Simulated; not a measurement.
# Si3N4: elastic constants, part 3 of 4

The task, for Si3N4: relax the cell, relax to small forces and stress and compute the elastic constants.

DFT PBEsol, scalar-relativistic, plane waves, PAW. The steps go on from the part before.

## Step 4: Tight relaxation for the response runs

Response runs need a geometry at rest under their own mesh and occupations; hence this stricter relaxation.

Input file input.yaml:

```yaml
crystal:
  lattice:
    - [7.6241509562, 0.0, 0.0]
    - [-3.8120754781, 6.6027084104, 0.0]
    - [0.0, 0.0, 2.9103790016]
  atoms:
    - { symbol: Si, position: [0.7675695387, 0.1739437052, 0.2489148871] }
    - { symbol: Si, position: [0.5936258335, 0.7675695387, 0.7489148871] }
    - { symbol: Si, position: [0.8260562948, 0.5936258335, 0.2489148871] }
    - { symbol: Si, position: [0.2324304613, 0.8260562948, 0.7489148871] }
    - { symbol: Si, position: [0.4063741665, 0.2324304613, 0.2489148871] }
    - { symbol: Si, position: [0.1739437052, 0.4063741665, 0.7489148871] }
    - { symbol: "N", position: [0.0296252951, 0.3299995529, 0.2489143519] }
    - { symbol: "N", position: [0.6996257423, 0.0296252951, 0.7489143519] }
    - { symbol: "N", position: [0.6700004471, 0.6996257423, 0.2489143519] }
    - { symbol: "N", position: [0.9703747049, 0.6700004471, 0.7489143519] }
    - { symbol: "N", position: [0.3003742577, 0.9703747049, 0.2489143519] }
    - { symbol: "N", position: [0.3299995529, 0.3003742577, 0.7489143519] }
    - { symbol: "N", position: [0.6666666667, 0.3333333333, 0.2489122832] }
    - { symbol: "N", position: [0.3333333333, 0.6666666667, 0.7489122832] }
basis:
  ecutwfc: 420
kpoints:
  mp_grid: { grid: [6, 6, 8] }
hamiltonian:
  xc: pbesol
scf:
  occupations: { method: fixed }
output:
  forces: true
  stress: true
  eigenvalues: true
relax:
  adjacent_minimum: "off"
  f_tol: 0.001
  max_steps: 60
  cell: { stress_tol: 0.01 }
```

Command:

```console
$ dft run input.yaml --threads 4 --pin off --max-ram 12288MiB --backend cpu --events-out ev --progress --plain --runs-dir out
```

The program printed:

```text
Warning: the atoms were moved onto the symmetric positions of the space group found under crystal.symmetry.tolerance 1.0e-5 (fractional; no operation is sought that the atoms, as they stand in a round, miss by more than twice it, and no atom is moved by as much as it), and the run uses the moved positions. Before a round's move an operation carried an atom to 1.17e-5 Å from where it should land, the largest such distance. Atom 12 (counting from 0) moved farthest, by 5.83e-6 Å; the longest move in fractions of the cell, of whichever atom, is 0.20 of the tolerance, in 1 round. To run the atoms as typed, lower crystal.symmetry.tolerance until the operations that they miss are no longer found, or set crystal.symmetry.detect: false (a key that needs symmetry detection or time reversal refuses this as the deck is read). The positions used, in the order of the run's atom list: position: [0.7675695387, 0.1739437052, 0.24891428574285715]; position: [0.5936258335, 0.7675695387, 0.7489142857428571]; position: [0.8260562948, 0.5936258335, 0.24891428574285715]; position: [0.2324304613, 0.8260562948, 0.7489142857428571]; position: [0.4063741665, 0.2324304613, 0.24891428574285715]; position: [0.1739437052, 0.4063741665, 0.7489142857428571]; position: [0.0296252951333333, 0.32999955286666666, 0.24891428574285712]; position: [0.6996257422666666, 0.0296252951333333, 0.7489142857428571]; position: [0.6700004471333333, 0.6996257422666666, 0.24891428574285712]; position: [0.9703747048666667, 0.6700004471333333, 0.7489142857428571]; position: [0.3003742577333333, 0.9703747048666667, 0.24891428574285712]; position: [0.32999955286666666, 0.3003742577333333, 0.7489142857428571]; position: [0.6666666666666666, 0.3333333333333333, 0.24891428574285718]; position: [0.3333333333333333, 0.6666666666666666, 0.7489142857428571]; The lattice was moved too: crystal.lattice keeps the space group found at crystal.symmetry.tolerance 1.0e-5 only nearly: the operation that it misses by the most changes a squared length by the fraction 1.14e-11. The run uses the lattice that is a stretch of the typed one, with no rotation, onto the one that keeps every operation to a double's rounding (on a very oblique basis the stretch itself rounds by more); the deck's lattice vector that moved farthest moved by 2.50e-11 Å. To run the lattice as typed, set crystal.symmetry.detect: false, as for the atoms. crystal.lattice made exact, in Å and degrees: [[7.624150956225046, 0.0, 0.0], [-3.812075478112523, 6.60270841037831, 0.0], [0.0, 0.0, 2.9103790016]]. Pasted over the deck's crystal.lattice, beside positions in fractional coordinates, it runs the same cell (given as lengths and angles, that cell in the form's own orientation, a rigid turn of the misfit's size from the one run here, for which a checkpoint.post_process_only pass over this run's state can be refused: where this run relaxes nothing, give such a pass this deck's own crystal.lattice, as typed; behind a relaxation, as crystal.lattice, the state's own cell, identity.cell in its checkpoint.json), and a matrix so pasted ends this notice, except on a very skew basis of the lattice, where the rounding of the pasted numbers themselves can read as a misfit: the cell is then moved again, and that move is told again. The lattice as run is in this notice's lattice.as_run_ang field (Run.prep()["deck_notices"] in Python, the deck_notice line of an events file, deck_notices of dft run --dry-run=json, or deck_notices in record.json in the deck's checkpoint.write directory).
Warning: RAYON_NUM_THREADS=4 ignored (pool sized by the plan → 4); use --threads N
Engine: dft, x86_64-unknown-linux-gnu
Pseudopotentials: kind: paw
Pseudopotential: Si, paw, valence charge 4, recommended cutoff 420 eV (normal), Si.paw
Pseudopotential: N, paw, valence charge 5, recommended cutoff 420 eV (normal), N.paw
Functional definition: PBEsol
  exchange = pbesol_x
  correlation = pbesol_c
Crystal: 14 atoms, lattice volume = 146.509 Å³
Basis set: ecut = 420 eV, 2859 PW (Γ), exchange–correlation on 108×108×40 points (8 copies of the dense FFT grid, shifted against one another)
Bands: 46, of which v1, the nominal top of the filled ones, is band 32 counted from 1 (31 counted from 0)
Symmetry: 12 space group operations
Space group: P63/m (ITA 176), of the structure as read, at distance tolerance 5.3e-5 Å
k-points: 40 of 288
Non-local potential: Si, projectors of the file, l = 0: 2, l = 1: 2, l = 2: 2
Non-local potential: N, projectors of the file, l = 0: 2, l = 1: 2, l = 2: 1
PAW form: soft (Blöchl's): semilocal exchange-correlation on the pseudo side does not see the compensation charge
PAW frozen core: Si, regenerated for the run's functional, and the local potential with it (the file was generated under x = pbe(κ = 0.804, μ = 0.2195149727645171), c = pbe(β = 0.06672455060314922))
PAW frozen core: N, regenerated for the run's functional, and the local potential with it (the file was generated under x = pbe(κ = 0.804, μ = 0.2195149727645171), c = pbe(β = 0.06672455060314922))
PAW one-centre angular grid: Si, 110 points (default); XC on 64 Gauss nodes
PAW one-centre angular grid: N, 110 points (default); XC on 64 Gauss nodes
Initial density: superposition of atomic densities (neutral atoms: chi_scale 0, normalization atom), corrected by the library's trained network
Initial wavefunctions: pseudopotential atomic-orbital guess
Functional: x = pbesol(κ = 0.804, μ = 0.12345679012345678), c = pbesol(β = 0.046)
SCF iter   1: F=—  HF=-6773.842281 eV  |F-HF|=—  |Δ(HF+E_count)|=         —  Δρ=9.79e-3  dr2=1.34e-1  ethr=1.77e-3  ⟨swp⟩=5.0  Hψ=7587  notcnv=0  defer=455
preconditioner: auto → Resta (q_TF=auto, 2.377 Å⁻¹)  ε∞=4.0  [insulator: Δε(μ)=4.079 eV  Ē_g=14.147 eV  n_scr=32 (ndim 8)  ℏωp=24.5 eV  f_vac=0.035  ε∞_Penn≈4.0]
SCF iter   2: F=—  HF=-6773.803255 eV  |F-HF|=—  |Δ(HF+E_count)|=   3.90e-2  Δρ=1.77e-3  dr2=3.82e-3  ethr=2.09e-4  ⟨swp⟩=2.3  Hψ=3129  notcnv=0  defer=474
SCF iter   3: F=—  HF=-6773.803069 eV  |F-HF|=—  |Δ(HF+E_count)|=   1.86e-4  Δρ=8.71e-4  dr2=7.92e-4  ethr=5.97e-6  ⟨swp⟩=2.4  Hψ=2642  notcnv=0  defer=477
SCF iter   4: F=—  HF=-6773.803157 eV  |F-HF|=—  |Δ(HF+E_count)|=   8.85e-5  Δρ=1.18e-4  dr2=1.74e-5  ethr=1.24e-6  ⟨swp⟩=2.5  Hψ=2792  notcnv=0  defer=473
SCF iter   5: F=—  HF=-6773.803286 eV  |F-HF|=—  |Δ(HF+E_count)|=   1.29e-4  Δρ=5.42e-5  dr2=3.70e-6  ethr=2.71e-8  ⟨swp⟩=2.0  Hψ=2658  notcnv=0  defer=376
SCF iter   6: F=—  HF=-6773.803287 eV  |F-HF|=—  |Δ(HF+E_count)|=   8.61e-7  Δρ=1.30e-5  dr2=2.57e-7  ethr=5.78e-9  ⟨swp⟩=2.1  Hψ=2391  notcnv=0  defer=376
SCF iter   7: F=-6773.803287 eV  HF=-6773.803287 eV  |F-HF|=2.84e-8  |Δ(HF+E_count)|=   2.09e-7  Δρ=2.71e-6  dr2=1.95e-8  ethr=1.56e-10  ⟨swp⟩=16.5  Hψ=11310  notcnv=0
SCF 1 converged in 7 iterations: F = -6773.803287 eV  dr2 = 1.95e-8
relax step   1: F+E_penalty+E_count = -6773.80328689 eV  Δ(F+E_penalty+E_count) = +0.000e0 eV  max|allowed force component| = 4.143e-4 eV/Å  Δτ_max = 0.0000 Å  P = +0.041 GPa  Ω = 146.509 Å³  (7 SCF iters, dr2 threshold 1.00e-7 eV, accepted)
Crystal: 14 atoms, lattice volume = 146.521 Å³
Initial density: handed on by an earlier stage of this run
Initial wavefunctions: those handed on with the density
iter 1 solved again at ethr=1.55e-9 eV; its pass at ethr=3.10e-3 eV (dr2=9.92e-7 eV) is discarded
SCF iter   1: F=—  HF=-6773.803128 eV  |F-HF|=—  |Δ(HF+E_count)|=         —  Δρ=2.42e-5  dr2=9.68e-7  ethr=1.55e-9  ⟨swp⟩=2.1  Hψ=6276  notcnv=0
preconditioner: auto → Resta (q_TF=auto, 2.377 Å⁻¹)  ε∞=4.0  [insulator: Δε(μ)=4.205 eV  Ē_g=14.185 eV  n_scr=32 (ndim 8)  ℏωp=24.5 eV  f_vac=0.035  ε∞_Penn≈4.0]
SCF iter   2: F=—  HF=-6773.803251 eV  |F-HF|=—  |Δ(HF+E_count)|=   1.23e-4  Δρ=8.09e-6  dr2=1.20e-7  ethr=1.51e-9  ⟨swp⟩=2.0  Hψ=2748  notcnv=0
SCF iter   3: F=—  HF=-6773.803251 eV  |F-HF|=—  |Δ(HF+E_count)|=   7.82e-9  Δρ=3.57e-6  dr2=2.97e-8  ethr=1.88e-10  ⟨swp⟩=2.0  Hψ=2654  notcnv=0
SCF iter   4: F=-6773.803251 eV  HF=-6773.803251 eV  |F-HF|=1.84e-9  |Δ(HF+E_count)|=   1.00e-8  Δρ=9.96e-7  dr2=2.27e-9  ethr=8.71e-12  ⟨swp⟩=5.8  Hψ=9525  notcnv=0
SCF 2 converged in 4 iterations: F = -6773.803251 eV  dr2 = 2.27e-9
relax step   2: F+E_penalty+E_count = -6773.80325066 eV  Δ(F+E_penalty+E_count) = +3.624e-5 eV  max|allowed force component| = 3.587e-4 eV/Å  Δτ_max = 0.0001 Å  P = +0.020 GPa  Ω = 146.521 Å³  energy of the carried Pulay correction = -3.889e-5 eV  (4 SCF iters, dr2 threshold 5.57e-9 eV, accepted)
Crystal: 14 atoms, lattice volume = 146.532 Å³
iter 1 solved again at ethr=1.09e-9 eV; its pass at ethr=3.10e-3 eV (dr2=6.97e-7 eV) is discarded
SCF iter   1: F=—  HF=-6773.803094 eV  |F-HF|=—  |Δ(HF+E_count)|=         —  Δρ=2.04e-5  dr2=6.60e-7  ethr=1.09e-9  ⟨swp⟩=1.0  Hψ=5321  notcnv=0
preconditioner: auto → Resta (q_TF=auto, 2.376 Å⁻¹)  ε∞=4.0  [insulator: Δε(μ)=4.205 eV  Ē_g=14.184 eV  n_scr=32 (ndim 8)  ℏωp=24.5 eV  f_vac=0.035  ε∞_Penn≈4.0]
SCF iter   2: F=—  HF=-6773.803217 eV  |F-HF|=—  |Δ(HF+E_count)|=   1.23e-4  Δρ=5.74e-6  dr2=5.81e-8  ethr=1.03e-9  ⟨swp⟩=2.0  Hψ=2771  notcnv=0
SCF iter   3: F=—  HF=-6773.803217 eV  |F-HF|=—  |Δ(HF+E_count)|=   1.19e-8  Δρ=2.62e-6  dr2=1.36e-8  ethr=9.08e-11  ⟨swp⟩=2.0  Hψ=2732  notcnv=0
SCF iter   4: F=-6773.803217 eV  HF=-6773.803217 eV  |F-HF|=4.06e-10  |Δ(HF+E_count)|=  2.00e-10  Δρ=6.87e-7  dr2=9.69e-10  ethr=1.77e-12  ⟨swp⟩=5.7  Hψ=9761  notcnv=0
SCF 3 converged in 4 iterations: F = -6773.803217 eV  dr2 = 9.69e-10
relax step   3: F+E_penalty+E_count = -6773.80321720 eV  Δ(F+E_penalty+E_count) = +3.346e-5 eV  max|allowed force component| = 9.083e-5 eV/Å  Δτ_max = 0.0000 Å  P = +0.000 GPa  Ω = 146.532 Å³  energy of the carried Pulay correction = -7.308e-5 eV  (4 SCF iters, dr2 threshold 1.14e-9 eV, accepted)
Initial wavefunctions: pseudopotential atomic-orbital guess (no wavefunctions were taken with the density)
iter 1 solved again at ethr=6.74e-8 eV; its pass at ethr=3.10e-3 eV (dr2=4.31e-5 eV) is discarded
SCF iter   1: F=—  HF=-6773.803147 eV  |F-HF|=—  |Δ(HF+E_count)|=         —  Δρ=2.35e-6  dr2=3.63e-9  ethr=6.74e-8  ⟨swp⟩=4.0  Hψ=12655  notcnv=0  defer=476
eigensolver tolerance schedule: the retry pair's looser diagonalisation over-reported the residual by 11864.36 of it (diagonalisation noise at 0.35 of the residual, at the tolerance the schedule requests for it); recorded, not acted on — ethr = c·dr2/N_el stays at c = 1.0e-1
preconditioner: auto → Resta (q_TF=auto, 2.376 Å⁻¹)  ε∞=4.0  [insulator: Δε(μ)=4.205 eV  Ē_g=14.208 eV  n_scr=32 (ndim 8)  ℏωp=24.5 eV  f_vac=0.035  ε∞_Penn≈4.0]
SCF iter   2: F=—  HF=-6773.803270 eV  |F-HF|=—  |Δ(HF+E_count)|=   1.23e-4  Δρ=1.14e-6  dr2=7.77e-10  ethr=5.68e-12  ⟨swp⟩=3.8  Hψ=4538  notcnv=0  defer=464
SCF iter   3: F=—  HF=-6773.803270 eV  |F-HF|=—  |Δ(HF+E_count)|=   2.21e-9  Δρ=7.32e-7  dr2=3.51e-10  ethr=1.21e-12  ⟨swp⟩=1.1  Hψ=1525  notcnv=0  defer=464
SCF iter   4: F=—  HF=-6773.803270 eV  |F-HF|=—  |Δ(HF+E_count)|=   1.78e-9  Δρ=1.27e-7  dr2=3.32e-11  ethr=1.00e-12  ⟨swp⟩=2.1  Hψ=2153  notcnv=0  defer=464
SCF iter   5: F=—  HF=-6773.803270 eV  |F-HF|=—  |Δ(HF+E_count)|=  1.73e-11  Δρ=1.83e-7  dr2=2.03e-11  ethr=1.00e-12  ⟨swp⟩=1.2  Hψ=1532  notcnv=0  defer=464
SCF iter   6: F=-6773.803270 eV  HF=-6773.803270 eV  |F-HF|=3.64e-12  |Δ(HF+E_count)|=  3.46e-11  Δρ=6.04e-8  dr2=2.70e-12  ethr=1.00e-12  ⟨swp⟩=16.4  Hψ=12945  notcnv=0
SCF 4 converged in 6 iterations: F = -6773.803270 eV  dr2 = 2.70e-12
relax step   4: F+E_penalty+E_count = -6773.80327026 eV  Δ(F+E_penalty+E_count) = -5.307e-5 eV  max|allowed force component| = 9.763e-5 eV/Å  Δτ_max = 0.0000 Å  P = +0.001 GPa  Ω = 146.532 Å³  stress off target by 1.36e-3 GPa  SCF on the basis re-selected at this cell (its energy is not comparable with the rows above)  (6 SCF iters)
basis re-selected at this cell: Δ(F+E_penalty+E_count) = -5.307e-5 eV, ΔP = +0.001 GPa vs the last step (what re-selecting the basis moved, of the pressure what is left beyond the Pulay correction that the steps carried, after the strain that the cell walked since its last selection, with what the two solves' SCF thresholds leave and, on support functions, any second-order correction that the steps lacked; it is no measure of the basis error at this ecutwfc). This SCF's stress stands 1.36e-3 GPa from its target on what of the cell is left free (relax.cell.stress_tol is 1.00e-2 GPa) and its largest allowed force component is 9.76e-5 eV/Å (relax.f_tol is 1.00e-3 eV/Å): within both
SCF converged after 6 iterations
Free energy (F): -6773.803270 eV
Harris-Foulkes:  -6773.803270 eV  (|F-HF|=3.64e-12)
Internal energy: -6773.803270 eV  (E = F + TS)
E sigma→0 (E₀):  -6773.803270 eV
Fermi energy:    8.107079 eV
--- Per-component energies (eV) ---
  E_band       = 53.586115
  E_kinetic    = 1346.534367
  E_local      = -2149.813248  (includes V_loc(G=0)·N_el)
  E_nonlocal   = 511.624204
  E_hartree    = 713.951357
  E_xc         = -818.390507
  E_vxc        = -907.955433  (∫ρ·V_xc dr)
  E_paw        = -3979.158361  (= ΣΔE_a)
  E_vpaw       = -174.707296  (= ΣTr[D̂ρ^β])
  E_aug_tail   = 0.000809  (compensation charges beyond the density's cutoff)
  E_ewald      = -2398.966045
  E_core_change = 0.414155  (= ΣΔE_core)
  E_smearing   = -0.000000  (= −TS)
  E_closure    = 0.000000  (closes the sum)
  Σ components = -6773.803270   (vs F -6773.803270, Δ=0.00e0)
--- Forces (eV/Å), atoms counted from 1 ---
  atom   1  Si     0.00001600    -0.00009763    -0.00000000
  atom   2  Si     0.00009255    -0.00003496     0.00000000
  atom   3  Si     0.00007655     0.00006267     0.00000000
  atom   4  Si    -0.00001600     0.00009763     0.00000000
  atom   5  Si    -0.00009255     0.00003496    -0.00000000
  atom   6  Si    -0.00007655    -0.00006267    -0.00000000
  atom   7  N     -0.00000402     0.00008210     0.00000000
  atom   8  N     -0.00007311     0.00003756     0.00000000
  atom   9  N     -0.00006909    -0.00004453     0.00000000
  atom  10  N      0.00000402    -0.00008210    -0.00000000
  atom  11  N      0.00007311    -0.00003756    -0.00000000
  atom  12  N      0.00006909     0.00004453    -0.00000000
  atom  13  N      0.00000000     0.00000000    -0.00000000
  atom  14  N     -0.00000000    -0.00000000     0.00000000
  max |Σ_I F_I| component: 5.69e-19 eV/Å
--- Stress (GPa, compression-positive) ---
        0.001364       0.000000       0.000000
       -0.000000       0.001364       0.000000
        0.000000       0.000000       0.000474
  P = ⅓ Tr σ = 0.0011 GPa (0.011 kbar)
--- Band table (eV; the first three rows and the last of 40) ---
  k-point 0: bands = ["-10.0436", "-8.5671", "-8.5671", "-7.9468", "-7.8034", "-7.8034", "-6.5466", "-6.2294", "0.0278", "0.0278", "0.1162", "0.7480", "0.7480", "2.2600", "2.2600", "3.1165", "3.5614", "4.0624", "4.0624", "4.2509", "4.2509", "4.8126", "4.8126", "4.8389", "5.3569", "6.5815", "6.5815", "6.8169", "6.8169", "7.6468", "7.7329", "7.9187", "12.3122", "12.7078", "12.8988", "12.8988", "13.1991", "13.1991", "13.8956", "15.4546", "16.0152", "16.0152", "16.6584", "17.5229", "17.5229", "17.7980"]
  k-point 1: bands = ["-9.8552", "-8.3974", "-8.3974", "-7.8150", "-7.6565", "-7.6565", "-6.4711", "-6.2007", "0.0507", "0.0507", "0.2372", "0.7804", "0.7804", "2.3280", "2.3280", "2.7796", "3.1298", "3.5407", "3.5407", "3.6259", "3.6259", "4.5932", "4.7151", "4.7151", "4.7757", "6.5413", "6.5413", "6.8509", "6.8509", "7.0305", "7.1967", "8.1071", "13.3275", "13.4492", "13.7527", "13.7527", "13.7571", "13.7571", "14.2229", "15.5356", "15.8160", "15.8160", "17.0673", "17.0843", "17.0843", "17.2108"]
  k-point 2: bands = ["-9.3119", "-7.9229", "-7.9229", "-7.4703", "-7.2683", "-7.2683", "-6.2955", "-6.1980", "-0.1771", "-0.1771", "0.5365", "0.5365", "0.5557", "1.4108", "2.3102", "2.3102", "2.6071", "2.6384", "2.6384", "3.0690", "3.0690", "3.5416", "4.4927", "4.6600", "4.6600", "5.8965", "6.4380", "6.4380", "6.5055", "6.7882", "6.7882", "8.0499", "13.6624", "13.6624", "14.5263", "14.7115", "14.7115", "14.9546", "15.1829", "15.7162", "15.7162", "15.9062", "15.9146", "15.9146", "16.4846", "16.8750"]
  k-point 39: bands = ["-7.5025", "-7.5025", "-6.8974", "-6.8974", "-6.8782", "-6.8782", "-6.2112", "-6.2112", "-1.0323", "-1.0323", "-0.4019", "-0.4019", "-0.1615", "-0.1615", "1.5991", "1.5991", "1.9027", "1.9027", "3.2757", "3.2757", "3.5064", "3.5064", "3.7574", "3.7574", "5.3602", "5.3602", "6.2083", "6.2083", "6.7168", "6.7168", "6.9899", "6.9899", "12.9841", "12.9841", "13.7940", "13.7940", "14.1543", "14.1543", "14.3495", "14.3495", "14.5967", "14.5967", "15.6066", "15.6066", "17.0230", "17.0230"]
--- Relaxed structure (3 steps of the walk, 3 accepted, 1 SCFs on fresh bases) ---
  F+E_penalty+E_count = -6773.80327026 eV   max|allowed force component| = 9.763e-5 eV/Å   (the final SCF, on the basis selected at the relaxed cell)
  cell:  # Å, volume = 146.5324 Å³
    - [7.624710801344677, 3.506521399293821e-21, -2.5141336199742346e-20]
    - [-3.8123554006723386, 6.603193250474095, 1.2570668099871132e-20]
    - [-9.59724136733584e-21, -1.7720843865691845e-35, 2.910424623847686]
  atoms:
    - { symbol: Si, position: [0.7675761767275538, 0.1739517564260773, 0.2489142857428572] }
    - { symbol: Si, position: [0.5936244203014767, 0.767576176727554, 0.7489142857428573] }
    - { symbol: Si, position: [0.8260482435739229, 0.5936244203014768, 0.2489142857428572] }
    - { symbol: Si, position: [0.23242382327244626, 0.826048243573923, 0.7489142857428573] }
    - { symbol: Si, position: [0.40637557969852345, 0.2324238232724462, 0.2489142857428572] }
    - { symbol: Si, position: [0.17395175642607724, 0.40637557969852345, 0.7489142857428573] }
    - { symbol: N, position: [0.029626780890070897, 0.3299993001819458, 0.2489142857428572] }
    - { symbol: N, position: [0.699627480708125, 0.029626780890070852, 0.7489142857428573] }
    - { symbol: N, position: [0.6700006998180543, 0.6996274807081252, 0.2489142857428572] }
    - { symbol: N, position: [0.9703732191099295, 0.6700006998180544, 0.7489142857428573] }
    - { symbol: N, position: [0.300372519291875, 0.9703732191099294, 0.2489142857428572] }
    - { symbol: N, position: [0.3299993001819458, 0.3003725192918749, 0.7489142857428573] }
    - { symbol: N, position: [0.6666666666666666, 0.33333333333333337, 0.24891428574285723] }
    - { symbol: N, position: [0.33333333333333337, 0.6666666666666667, 0.7489142857428573] }
```

Run time: 11 s. Hardware: 4 threads of Intel Xeon 6975P-C (Granite Rapids), shared host; peak memory 0.67 GiB.

The steps of the relaxation:

| step | energy from step 1 (eV/cell) | largest force component (eV/Å) | pressure (GPa) | volume (Å³) |
| --- | --- | --- | --- | --- |
| 1 | 0.0000 | 0.0004 | 0.04 | 146.51 |
| 2 | 0.0000 | 0.0004 | 0.02 | 146.52 |
| 3 | 0.0001 | 0.0001 | 0.00 | 146.53 |
| 4 | 0.0000 | 0.0001 | 0.00 | 146.53 |

Step 1 is the start. Step 4 repeats the geometry before it on a plane-wave basis chosen anew for that cell, so its energy need not be comparable with the rows above.

|  | before | after | change |
| --- | --- | --- | --- |
| a (Å) | 7.624 | 7.625 | 0.0 % |
| b (Å) | 7.624 | 7.625 | 0.0 % |
| c (Å) | 2.910 | 2.910 | 0.0 % |
| volume (Å³/atom) | 10.46 | 10.47 | 0.0 % |
| shortest distance (Å) | 1.733 | 1.733 | 0.0 % |
| space group (0.01 Å) | P6_3/m | P6_3/m | same |

The run keeps the 12 symmetry operations of the start, so it could not have lowered the symmetry.

(Part 3 of 4 ends here.)
